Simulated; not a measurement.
# ZnGa2O2: one candidate of a structure search, part 2 of 3

The task: take a trial cell of ZnGa2O2 to zero force and stress.

DFT PBE, scalar-relativistic, plane waves, PAW.

### Step 4. Coarse relaxation

Contents of input.yaml:

```yaml
crystal:
  lattice:
    - [3.71240035, 0.0, 0.0]
    - [0.0, 3.71240035, 0.0]
    - [0.0, 0.0, 4.90797595]
  atoms:
    - { symbol: Zn, position: [0.0, 0.0, 0.0] }
    - { symbol: Ga, position: [0.5, 0.5, 0.72470683] }
    - { symbol: Ga, position: [0.5, 0.5, 0.27529317] }
    - { symbol: O, position: [0.5, 0.0, 0.5] }
    - { symbol: O, position: [0.0, 0.5, 0.5] }
basis:
  ecutwfc: 420
kpoints:
  mp_grid: { grid: [6, 6, 4] }
hamiltonian:
  xc: pbe
scf:
  occupations: { method: gaussian, width: 0.1 }
  lower_state_search: "off"
output:
  forces: true
  stress: true
  eigenvalues: true
relax:
  adjacent_minimum: "off"
  f_tol: 0.04
  max_steps: 70
  cell: { stress_tol: 0.4 }
```

Launch:

```console
$ dft run input.yaml --threads 1 --pin off --max-ram 2560MiB --backend cpu --events-out ev --progress --plain --runs-dir out
```

Log:

```text
Warning: RAYON_NUM_THREADS=1 ignored (pool sized by the plan → 1); use --threads N
Engine: dft, x86_64-unknown-linux-gnu
Pseudopotentials: kind: paw
Pseudopotential: Zn, paw, valence charge 12, recommended cutoff 420 eV (normal), Zn.paw
Pseudopotential: Ga, paw, valence charge 13, recommended cutoff 420 eV (normal), Ga.paw
Pseudopotential: O, paw, valence charge 6, recommended cutoff 420 eV (normal), O.paw
Functional definition: PBE
  parameter kappa = 0.804
  parameter beta = 0.06672455060314922
  exchange = pbe_x(kappa = kappa, mu = beta*pi^2/3)
  correlation = pbe_c(beta = beta)
Crystal: 5 atoms, lattice volume = 67.641 Å³
Basis set: ecut = 420 eV, 1321 PW (Γ), exchange–correlation on 50×50×72 points (8 copies of the dense FFT grid, shifted against one another)
Bands: 30, of which v1, the nominal top of the filled ones, is band 25 counted from 1 (24 counted from 0)
Symmetry: 16 space group operations
Space group: P4/mmm (ITA 123), of the structure as read, at distance tolerance 4.1e-5 Å
k-points: 30 of 144
Non-local potential: Zn, projectors of the file, l = 0: 2, l = 1: 2, l = 2: 3, l = 3: 1
Non-local potential: Ga, projectors of the file, l = 0: 2, l = 1: 2, l = 2: 3, l = 3: 1
Non-local potential: O, projectors of the file, l = 0: 2, l = 1: 2, l = 2: 1
PAW form: soft (Blöchl's): semilocal exchange-correlation on the pseudo side does not see the compensation charge
PAW one-centre angular grid: Zn, 590 points (default); XC on 64 Gauss nodes
PAW one-centre angular grid: Ga, 590 points (default); XC on 64 Gauss nodes
PAW one-centre angular grid: O, 110 points (default); XC on 64 Gauss nodes
Initial density: superposition of atomic densities (neutral atoms: chi_scale 0, normalization atom), corrected by the library's trained network
Initial wavefunctions: pseudopotential atomic-orbital guess
Functional: x = pbe(κ = 0.804, μ = 0.2195149727645171), c = pbe(β = 0.06672455060314922)
SCF iter   1: F=—  HF=-12016.137638 eV  |F-HF|=—  |Δ(HF+E_count)|=         —  Δρ=5.79e-3  dr2=1.75e-2  ethr=1.77e-3  ⟨swp⟩=5.4  Hψ=3475  notcnv=0
preconditioner: auto → Resta (q_TF=auto, 2.594 Å⁻¹)  ε∞=6.5  [insulator: Δε(μ)=0.197 eV  Ē_g=13.638 eV  σ=0.100 eV  W_gap=0.80  n_scr=20 (ndim 8)  ℏωp=31.9 eV  f_vac=0.007  D(μ)=0.57/eV (n_scr^D=0)  ε∞_Penn≈6.5]
SCF iter   2: F=—  HF=-12016.135281 eV  |F-HF|=—  |Δ(HF+E_count)|=   2.36e-3  Δρ=3.34e-3  dr2=7.08e-3  ethr=3.50e-5  ⟨swp⟩=1.7  Hψ=1196  notcnv=0
SCF iter   3: F=—  HF=-12016.133790 eV  |F-HF|=—  |Δ(HF+E_count)|=   1.49e-3  Δρ=9.91e-4  dr2=6.28e-4  ethr=1.42e-5  ⟨swp⟩=2.1  Hψ=1332  notcnv=0
SCF iter   4: F=—  HF=-12016.133510 eV  |F-HF|=—  |Δ(HF+E_count)|=   2.80e-4  Δρ=4.87e-4  dr2=1.50e-4  ethr=1.26e-6  ⟨swp⟩=2.8  Hψ=1667  notcnv=0
SCF iter   5: F=—  HF=-12016.133498 eV  |F-HF|=—  |Δ(HF+E_count)|=   1.20e-5  Δρ=1.48e-4  dr2=1.41e-5  ethr=3.01e-7  ⟨swp⟩=2.7  Hψ=1660  notcnv=0
SCF iter   6: F=—  HF=-12016.133553 eV  |F-HF|=—  |Δ(HF+E_count)|=   5.46e-5  Δρ=5.58e-5  dr2=2.52e-6  ethr=2.83e-8  ⟨swp⟩=2.0  Hψ=1592  notcnv=0
SCF iter   7: F=—  HF=-12016.133554 eV  |F-HF|=—  |Δ(HF+E_count)|=   1.08e-6  Δρ=3.06e-5  dr2=6.51e-7  ethr=5.04e-9  ⟨swp⟩=2.0  Hψ=1615  notcnv=0
SCF iter   8: F=-12016.133554 eV  HF=-12016.133554 eV  |F-HF|=5.27e-8  |Δ(HF+E_count)|=   5.39e-7  Δρ=9.06e-6  dr2=6.86e-8  ethr=2.00e-10  ⟨swp⟩=5.3  Hψ=4125  notcnv=0
SCF 1 converged in 8 iterations: F = -12016.133554 eV  dr2 = 6.86e-8
relax step   1: F+E_penalty+E_count = -12016.13355418 eV  Δ(F+E_penalty+E_count) = +0.000e0 eV  max|allowed force component| = 2.742e0 eV/Å  Δτ_max = 0.0000 Å  P = +1.328 GPa  Ω = 67.641 Å³  (8 SCF iters, dr2 threshold 1.00e-7 eV, accepted)
Crystal: 5 atoms, lattice volume = 64.805 Å³
Basis set: ecut = 420 eV, 1249 PW (Γ), exchange–correlation on 50×50×72 points (8 copies of the dense FFT grid, shifted against one another)
Initial density: handed on by an earlier stage of this run
Initial wavefunctions: those handed on with the density
iter 1 solved again at ethr=3.61e-4 eV; its pass at ethr=3.10e-3 eV (dr2=1.80e-1 eV) is discarded
SCF iter   1: F=—  HF=-12016.424432 eV  |F-HF|=—  |Δ(HF+E_count)|=         —  Δρ=1.52e-2  dr2=1.81e-1  ethr=3.61e-4  ⟨swp⟩=1.0  Hψ=4534  notcnv=0
preconditioner: auto → Kerker (q_TF=auto, 2.613 Å⁻¹)  [metal: Δε(μ)=0.103 eV  Ē_g=13.755 eV  σ=0.100 eV  W_gap=0.43  n_scr=20 (ndim 8)  ℏωp=32.6 eV  f_vac=0.004  D(μ)=1.32/eV (n_scr^D=6)]
SCF iter   2: F=—  HF=-12016.394560 eV  |F-HF|=—  |Δ(HF+E_count)|=   2.99e-2  Δρ=7.67e-3  dr2=6.84e-2  ethr=3.61e-4  ⟨swp⟩=2.0  Hψ=999  notcnv=0
SCF iter   3: F=—  HF=-12016.378967 eV  |F-HF|=—  |Δ(HF+E_count)|=   1.56e-2  Δρ=1.91e-3  dr2=3.53e-3  ethr=1.37e-4  ⟨swp⟩=2.0  Hψ=1735  notcnv=0
SCF iter   4: F=—  HF=-12016.379145 eV  |F-HF|=—  |Δ(HF+E_count)|=   1.78e-4  Δρ=2.06e-3  dr2=2.46e-3  ethr=7.06e-6  ⟨swp⟩=2.0  Hψ=1780  notcnv=0  defer=1
SCF iter   5: F=—  HF=-12016.377739 eV  |F-HF|=—  |Δ(HF+E_count)|=   1.41e-3  Δρ=4.07e-4  dr2=2.06e-4  ethr=4.91e-6  ⟨swp⟩=2.2  Hψ=1623  notcnv=0  defer=1
SCF iter   6: F=—  HF=-12016.377772 eV  |F-HF|=—  |Δ(HF+E_count)|=   3.26e-5  Δρ=3.12e-4  dr2=4.81e-5  ethr=4.13e-7  ⟨swp⟩=2.0  Hψ=1555  notcnv=0  defer=1
SCF iter   7: F=—  HF=-12016.377735 eV  |F-HF|=—  |Δ(HF+E_count)|=   3.74e-5  Δρ=1.22e-4  dr2=8.45e-6  ethr=9.61e-8  ⟨swp⟩=2.0  Hψ=1587  notcnv=0  defer=1
SCF iter   8: F=—  HF=-12016.377735 eV  |F-HF|=—  |Δ(HF+E_count)|=   2.07e-7  Δρ=3.70e-5  dr2=1.44e-6  ethr=1.69e-8  ⟨swp⟩=2.0  Hψ=1572  notcnv=0  defer=1
SCF iter   9: F=-12016.377735 eV  HF=-12016.377735 eV  |F-HF|=1.98e-8  |Δ(HF+E_count)|=   1.47e-7  Δρ=1.24e-5  dr2=1.77e-7  ethr=1.00e-9  ⟨swp⟩=6.7  Hψ=3839  notcnv=0
SCF 2 converged in 9 iterations: F = -12016.377735 eV  dr2 = 1.77e-7
relax step   2: F+E_penalty+E_count = -12016.37773505 eV  Δ(F+E_penalty+E_count) = -2.442e-1 eV  max|allowed force component| = 8.347e-1 eV/Å  Δτ_max = 0.0656 Å  P = +1.811 GPa  Ω = 64.805 Å³  energy of the carried Pulay correction = +7.606e-3 eV  (9 SCF iters, dr2 threshold 5.00e-7 eV, accepted)
Crystal: 5 atoms, lattice volume = 64.813 Å³
Basis set: ecut = 420 eV, 1273 PW (Γ), exchange–correlation on 50×50×72 points (8 copies of the dense FFT grid, shifted against one another)
iter 1 solved again at ethr=4.07e-5 eV; its pass at ethr=3.10e-3 eV (dr2=2.03e-2 eV) is discarded
SCF iter   1: F=—  HF=-12016.409275 eV  |F-HF|=—  |Δ(HF+E_count)|=         —  Δρ=5.66e-3  dr2=1.96e-2  ethr=4.07e-5  ⟨swp⟩=1.0  Hψ=4318  notcnv=0
preconditioner: auto → Resta (q_TF=auto, 2.613 Å⁻¹)  ε∞=6.6  [insulator: Δε(μ)=0.159 eV  Ē_g=13.744 eV  σ=0.100 eV  W_gap=0.52  n_scr=20 (ndim 8)  ℏωp=32.6 eV  f_vac=0.004  D(μ)=1.41/eV (n_scr^D=6)  ε∞_Penn≈6.6]
SCF iter   2: F=—  HF=-12016.406060 eV  |F-HF|=—  |Δ(HF+E_count)|=   3.21e-3  Δρ=2.36e-3  dr2=4.30e-3  ethr=3.92e-5  ⟨swp⟩=1.0  Hψ=900  notcnv=0
preconditioner: auto → Kerker (q_TF=auto, 2.613 Å⁻¹)  [metal: Δε(μ)=0.028 eV  Ē_g=13.733 eV  σ=0.100 eV  W_gap=0.16  n_scr=20 (ndim 8)  ℏωp=32.6 eV  f_vac=0.004  D(μ)=1.38/eV (n_scr^D=6)]
SCF iter   3: F=—  HF=-12016.405238 eV  |F-HF|=—  |Δ(HF+E_count)|=   8.21e-4  Δρ=4.47e-4  dr2=2.12e-4  ethr=8.60e-6  ⟨swp⟩=2.4  Hψ=1576  notcnv=0
SCF iter   4: F=—  HF=-12016.405221 eV  |F-HF|=—  |Δ(HF+E_count)|=   1.70e-5  Δρ=2.91e-4  dr2=6.64e-5  ethr=4.23e-7  ⟨swp⟩=2.5  Hψ=1533  notcnv=0
SCF iter   5: F=—  HF=-12016.405201 eV  |F-HF|=—  |Δ(HF+E_count)|=   2.02e-5  Δρ=1.19e-4  dr2=8.50e-6  ethr=1.33e-7  ⟨swp⟩=2.0  Hψ=1230  notcnv=0
SCF iter   6: F=—  HF=-12016.405199 eV  |F-HF|=—  |Δ(HF+E_count)|=   2.20e-6  Δρ=2.90e-5  dr2=9.98e-7  ethr=1.70e-8  ⟨swp⟩=2.2  Hψ=1579  notcnv=0
SCF iter   7: F=-12016.405199 eV  HF=-12016.405199 eV  |F-HF|=3.73e-7  |Δ(HF+E_count)|=   5.83e-8  Δρ=1.86e-5  dr2=2.19e-7  ethr=1.00e-9  ⟨swp⟩=5.8  Hψ=4052  notcnv=0
SCF 3 converged in 7 iterations: F = -12016.405199 eV  dr2 = 2.19e-7
relax step   3: F+E_penalty+E_count = -12016.40519867 eV  Δ(F+E_penalty+E_count) = -2.746e-2 eV  max|allowed force component| = 1.168e-1 eV/Å  Δτ_max = 0.0159 Å  P = +0.982 GPa  Ω = 64.813 Å³  energy of the carried Pulay correction = +7.582e-3 eV  (7 SCF iters, dr2 threshold 5.00e-7 eV, accepted)
Crystal: 5 atoms, lattice volume = 65.397 Å³
Basis set: ecut = 420 eV, 1281 PW (Γ), exchange–correlation on 50×50×72 points (8 copies of the dense FFT grid, shifted against one another)
iter 1 solved again at ethr=7.02e-7 eV; its pass at ethr=3.10e-3 eV (dr2=3.51e-4 eV) is discarded
SCF iter   1: F=—  HF=-12016.405644 eV  |F-HF|=—  |Δ(HF+E_count)|=         —  Δρ=7.87e-4  dr2=3.06e-4  ethr=7.02e-7  ⟨swp⟩=2.1  Hψ=4303  notcnv=0
preconditioner: auto → Kerker (q_TF=auto, 2.609 Å⁻¹)  [metal: Δε(μ)=0.016 eV  Ē_g=13.680 eV  σ=0.100 eV  W_gap=0.09  n_scr=20 (ndim 8)  ℏωp=32.5 eV  f_vac=0.005  D(μ)=1.41/eV (n_scr^D=6)]
SCF iter   2: F=—  HF=-12016.405598 eV  |F-HF|=—  |Δ(HF+E_count)|=   4.61e-5  Δρ=3.84e-4  dr2=1.14e-4  ethr=6.12e-7  ⟨swp⟩=2.0  Hψ=1652  notcnv=0
SCF iter   3: F=—  HF=-12016.405574 eV  |F-HF|=—  |Δ(HF+E_count)|=   2.41e-5  Δρ=1.42e-4  dr2=2.91e-5  ethr=2.28e-7  ⟨swp⟩=2.0  Hψ=1586  notcnv=0
SCF iter   4: F=—  HF=-12016.405566 eV  |F-HF|=—  |Δ(HF+E_count)|=   7.60e-6  Δρ=7.53e-5  dr2=8.98e-6  ethr=5.82e-8  ⟨swp⟩=2.0  Hψ=1436  notcnv=0
SCF iter   5: F=—  HF=-12016.405565 eV  |F-HF|=—  |Δ(HF+E_count)|=   1.49e-6  Δρ=3.59e-5  dr2=1.16e-6  ethr=1.80e-8  ⟨swp⟩=2.1  Hψ=1323  notcnv=0
SCF iter   6: F=-12016.405564 eV  HF=-12016.405564 eV  |F-HF|=1.07e-7  |Δ(HF+E_count)|=   2.07e-7  Δρ=2.03e-5  dr2=3.04e-7  ethr=1.00e-9  ⟨swp⟩=6.2  Hψ=4129  notcnv=0
SCF 4 converged in 6 iterations: F = -12016.405564 eV  dr2 = 3.04e-7
relax step   4: F+E_penalty+E_count = -12016.40556430 eV  Δ(F+E_penalty+E_count) = -3.656e-4 eV  max|allowed force component| = 2.546e-2 eV/Å  Δτ_max = 0.0001 Å  P = -0.016 GPa  Ω = 65.397 Å³  energy of the carried Pulay correction = +5.990e-3 eV  (6 SCF iters, dr2 threshold 5.00e-7 eV, accepted)
Initial wavefunctions: pseudopotential atomic-orbital guess (no wavefunctions were taken with the density)
iter 1 solved again at ethr=9.53e-8 eV; its pass at ethr=3.10e-3 eV (dr2=4.77e-5 eV) is discarded
SCF iter   1: F=—  HF=-12016.400367 eV  |F-HF|=—  |Δ(HF+E_count)|=         —  Δρ=2.83e-4  dr2=5.98e-6  ethr=9.53e-8  ⟨swp⟩=3.5  Hψ=6010  notcnv=0
preconditioner: auto → Kerker (q_TF=auto, 2.609 Å⁻¹)  [metal: Δε(μ)=0.018 eV  Ē_g=13.684 eV  σ=0.100 eV  W_gap=0.10  n_scr=20 (ndim 8)  ℏωp=32.5 eV  f_vac=0.004  D(μ)=1.41/eV (n_scr^D=6)]
SCF iter   2: F=—  HF=-12016.400485 eV  |F-HF|=—  |Δ(HF+E_count)|=   1.18e-4  Δρ=1.58e-4  dr2=3.01e-6  ethr=1.20e-8  ⟨swp⟩=2.0  Hψ=1641  notcnv=0
SCF iter   3: F=—  HF=-12016.400517 eV  |F-HF|=—  |Δ(HF+E_count)|=   3.19e-5  Δρ=5.07e-5  dr2=3.28e-7  ethr=6.01e-9  ⟨swp⟩=2.0  Hψ=1259  notcnv=0
SCF iter   4: F=—  HF=-12016.400521 eV  |F-HF|=—  |Δ(HF+E_count)|=   3.65e-6  Δρ=1.12e-5  dr2=9.59e-8  ethr=6.56e-10  ⟨swp⟩=2.0  Hψ=1653  notcnv=0
SCF iter   5: F=—  HF=-12016.400521 eV  |F-HF|=—  |Δ(HF+E_count)|=   3.89e-9  Δρ=5.25e-6  dr2=2.39e-8  ethr=1.92e-10  ⟨swp⟩=2.0  Hψ=1500  notcnv=0
SCF iter   6: F=—  HF=-12016.400521 eV  |F-HF|=—  |Δ(HF+E_count)|=   2.99e-9  Δρ=2.80e-6  dr2=8.41e-9  ethr=4.78e-11  ⟨swp⟩=2.0  Hψ=1412  notcnv=0
SCF iter   7: F=-12016.400521 eV  HF=-12016.400521 eV  |F-HF|=1.24e-10  |Δ(HF+E_count)|=   2.12e-9  Δρ=8.21e-7  dr2=9.32e-10  ethr=6.40e-12  ⟨swp⟩=4.1  Hψ=3258  notcnv=0
SCF 5 converged in 7 iterations: F = -12016.400521 eV  dr2 = 9.32e-10
relax step   5: F+E_penalty+E_count = -12016.40052071 eV  Δ(F+E_penalty+E_count) = +5.044e-3 eV  max|allowed force component| = 2.581e-2 eV/Å  Δτ_max = 0.0000 Å  P = -0.131 GPa  Ω = 65.397 Å³  stress off target by 1.42e-1 GPa  SCF on the basis re-selected at this cell (its energy is not comparable with the rows above)  (7 SCF iters)
basis re-selected at this cell: Δ(F+E_penalty+E_count) = +5.044e-3 eV, ΔP = -0.115 GPa vs the last step (what re-selecting the basis moved, of the pressure what is left beyond the Pulay correction that the steps carried, after the strain that the cell walked since its last selection, with what the two solves' SCF thresholds leave and, on support functions, any second-order correction that the steps lacked; it is no measure of the basis error at this ecutwfc). This SCF's stress stands 1.42e-1 GPa from its target on what of the cell is left free (relax.cell.stress_tol is 4.00e-1 GPa) and its largest allowed force component is 2.58e-2 eV/Å (relax.f_tol is 4.00e-2 eV/Å): within both
SCF converged after 7 iterations
Free energy (F): -12016.400521 eV
Harris-Foulkes:  -12016.400521 eV  (|F-HF|=1.24e-10)
Internal energy: -12016.393459 eV  (E = F + TS)
E sigma→0 (E₀):  -12016.396990 eV
Entropy (-TS):   -0.007061 eV (-1.412 meV/atom)
Fermi energy:    9.538965 eV
--- Per-component energies (eV) ---
  E_band       = -33.399192
  E_kinetic    = 707.372889
  E_local      = -5776.040922  (includes V_loc(G=0)·N_el)
  E_nonlocal   = 1564.163254
  E_hartree    = 2561.211599
  E_xc         = -419.556037
  E_vxc        = -351.968942  (∫ρ·V_xc dr)
  E_paw        = -6126.084836  (= ΣΔE_a)
  E_vpaw       = -1299.353090  (= ΣTr[D̂ρ^β])
  E_aug_tail   = 0.004117  (compensation charges beyond the density's cutoff)
  E_ewald      = -4527.463524
  E_smearing   = -0.007061  (= −TS)
  E_closure    = 0.000000  (closes the sum)
  Σ components = -12016.400521   (vs F -12016.400521, Δ=0.00e0)
--- Forces (eV/Å), atoms counted from 1 ---
  atom   1  Zn     0.00000000     0.00000000     0.00000000
  atom   2  Ga     0.00000000     0.00000000     0.02580514
  atom   3  Ga     0.00000000     0.00000000    -0.02580514
  atom   4  O     -0.00000000     0.00000000     0.00000000
  atom   5  O     -0.00000000     0.00000000     0.00000000
  max |Σ_I F_I| component: 1.30e-18 eV/Å
--- Stress (GPa, compression-positive) ---
       -0.125169       0.000000       0.000000
        0.000000      -0.125169       0.000000
        0.000000       0.000000      -0.142287
  P = ⅓ Tr σ = -0.1309 GPa (-1.309 kbar)
--- Band table (eV; the first three rows and the last of 30) ---
  k-point 0: bands = ["-9.5782", "-7.6984", "-6.2698", "-6.0320", "-6.0320", "-5.7615", "-5.7185", "-5.6615", "-5.5730", "-5.5730", "-5.4892", "-5.0920", "1.0699", "2.4154", "2.5464", "2.5639", "2.5639", "2.8345", "2.8363", "4.4380", "4.4380", "7.1649", "8.6172", "8.6172", "9.4298", "12.0807", "12.7689", "12.8815", "12.8815", "15.9980"]
  k-point 1: bands = ["-9.5553", "-7.6916", "-6.1603", "-5.9799", "-5.9799", "-5.7768", "-5.7104", "-5.6696", "-5.6324", "-5.6324", "-5.5923", "-5.0841", "0.2506", "2.4046", "2.5371", "2.5371", "2.5465", "2.5814", "4.5450", "4.5634", "4.5634", "7.1518", "8.6297", "8.6297", "8.7667", "11.6171", "12.0608", "12.0608", "13.1876", "17.1105"]
  k-point 2: bands = ["-9.5322", "-7.6847", "-5.9592", "-5.8981", "-5.8981", "-5.7919", "-5.7868", "-5.7215", "-5.7215", "-5.6946", "-5.6854", "-5.0764", "-0.2535", "2.3938", "2.5123", "2.5123", "2.5465", "2.5720", "4.6927", "4.6927", "6.7017", "7.0066", "7.1373", "8.6431", "8.6431", "11.4796", "11.4796", "12.1951", "12.3139", "17.6106"]
  k-point 29: bands = ["-8.4560", "-8.4560", "-5.9609", "-5.7516", "-5.7515", "-5.7515", "-5.7467", "-5.7260", "-5.7236", "-5.6655", "-5.3930", "-5.3930", "0.0744", "1.7863", "2.5182", "2.5182", "2.6499", "2.6531", "4.5301", "4.5301", "5.0135", "5.1358", "8.0435", "8.1495", "9.6347", "10.4770", "10.4770", "12.7300", "14.2425", "14.2425"]
--- Relaxed structure (4 steps of the walk, 4 accepted, 1 SCFs on fresh bases) ---
  F+E_penalty+E_count = -12016.40052071 eV   max|allowed force component| = 2.581e-2 eV/Å   (the final SCF, on the basis selected at the relaxed cell)
  cell:  # Å, volume = 65.3970 Å³
    - [3.6331148062018985, 3.948272601084821e-34, 0.0]
    - [3.948272601084821e-34, 3.6331148062018985, 0.0]
    - [0.0, 0.0, 4.954499404962853]
  atoms:
    - { symbol: Zn, position: [4.759833416068094e-34, -4.8068481194284395e-35, 1.413799491806236e-19] }
    - { symbol: Ga, position: [0.49999999999999994, 0.49999999999999994, 0.7413348764067653] }
    - { symbol: Ga, position: [0.49999999999999994, 0.49999999999999994, 0.2586651235932348] }
    - { symbol: O, position: [0.49999999999999994, 2.8127762182827445e-35, 0.49999999999999994] }
    - { symbol: O, position: [-5.57691653653755e-35, 0.49999999999999994, 0.49999999999999994] }
```

Wall time 22 s (1 thread of Intel Xeon at 2.70GHz, shared host); peak memory 0.41 GiB.

Relaxation path:

| step | E - E(step 1) (eV/cell) | largest force component (eV/Å) | pressure (GPa) | volume (Å³) |
| --- | --- | --- | --- | --- |
| 1 | 0.0000 | 2.7424 | 1.33 | 67.64 |
| 2 | -0.2442 | 0.8347 | 1.81 | 64.80 |
| 3 | -0.2716 | 0.1168 | 0.98 | 64.81 |
| 4 | -0.2720 | 0.0255 | -0.02 | 65.40 |
| 5 | -0.2670 | 0.0258 | -0.13 | 65.40 |

Step 1 is the start. Step 5 repeats the geometry before it on a plane-wave basis chosen anew for that cell, so its energy need not be comparable with the rows above.

|  | before | after | change |
| --- | --- | --- | --- |
| a (Å) | 3.712 | 3.633 | -2.1 % |
| b (Å) | 3.712 | 3.633 | -2.1 % |
| c (Å) | 4.908 | 4.954 | +0.9 % |
| volume (Å³/atom) | 13.53 | 13.08 | -3.3 % |
| shortest distance (Å) | 2.159 | 2.175 | +0.7 % |
| space group (0.01 Å) | P4/mmm | P4/mmm | same |

The run keeps the 16 symmetry operations of the start, so it could not have lowered the symmetry.

### Step 5. Spin check on a coarse mesh

Contents of input.yaml:

```yaml
crystal:
  lattice:
    - [3.6331148062, 0.0, 0.0]
    - [0.0, 3.6331148062, 0.0]
    - [0.0, 0.0, 4.954499405]
  atoms:
    - { symbol: Zn, position: [0.0, 0.0, 0.0] }
    - { symbol: Ga, position: [0.5, 0.5, 0.7413348764] }
    - { symbol: Ga, position: [0.5, 0.5, 0.2586651236] }
    - { symbol: O, position: [0.5, 0.0, 0.5], spin: 1.0 }
    - { symbol: O, position: [0.0, 0.5, 0.5], spin: 1.0 }
basis:
  ecutwfc: 420
kpoints:
  mp_grid: { grid: [6, 6, 4] }
hamiltonian:
  xc: pbe
scf:
  occupations: { method: gaussian, width: 0.1 }
  lower_state_search: "off"
output:
  forces: true
  stress: true
  eigenvalues: true
  populations: true
magnetization:
  spin_polarized: true
```

Launch:

```console
$ dft run input.yaml --threads 1 --pin off --max-ram 2560MiB --backend cpu --events-out ev --progress --plain --runs-dir out
```

Log, cut to the lines that bear on the results:

```text
[...]
SCF converged after 19 iterations
Magnetization: -0.0000 μB (25.0000 up, 25.0000 down)
Absolute magnetization: 0.0000 μB (∫|ρ↑−ρ↓|, with the PAW one-centre terms)
Spin contamination: 0.0000 ħ² per cell (⟨S²⟩ above its minimum at these occupations)
[...]
        0.000000      -0.125195      -0.000000
       -0.000000      -0.000000      -0.142206
  P = ⅓ Tr σ = -0.1309 GPa (-1.309 kbar)
--- Band table (eV; the first three rows and the last of 60) ---
[...]
--- Löwdin populations: 5 sites ---
  site symbol       q [e]    m [muB]
     0     Zn     10.9642     0.0000
     1     Ga     12.7955    -0.0000
     2     Ga     12.7955    -0.0000
     3      O      6.6090     0.0000
     4      O      6.6090     0.0000
  spilling = 0.004535 (of n_electrons = 50.000000)
```

Run time: 13 s. Hardware: 1 thread of Intel Xeon at 2.70GHz, shared host; peak memory 0.43 GiB.

Per atom:

| atom | Löwdin electrons |
| --- | --- |
| Zn1 | 10.96 |
| Ga2 | 12.80 |
| Ga3 | 12.80 |
| O4 | 6.61 |
| O5 | 6.61 |

The Löwdin counts miss 0.23 of the 50 electrons, which the atomic orbitals do not span, so they are no charges.

The same cell is solved with trial moments on O. The largest site moment that stays is 0.00 μB and the cell's total 0.00 μB. The workflow keeps spin only above 0.25 μB on a site, so the next run goes without spin.

(Continued in part 3 of 3.)
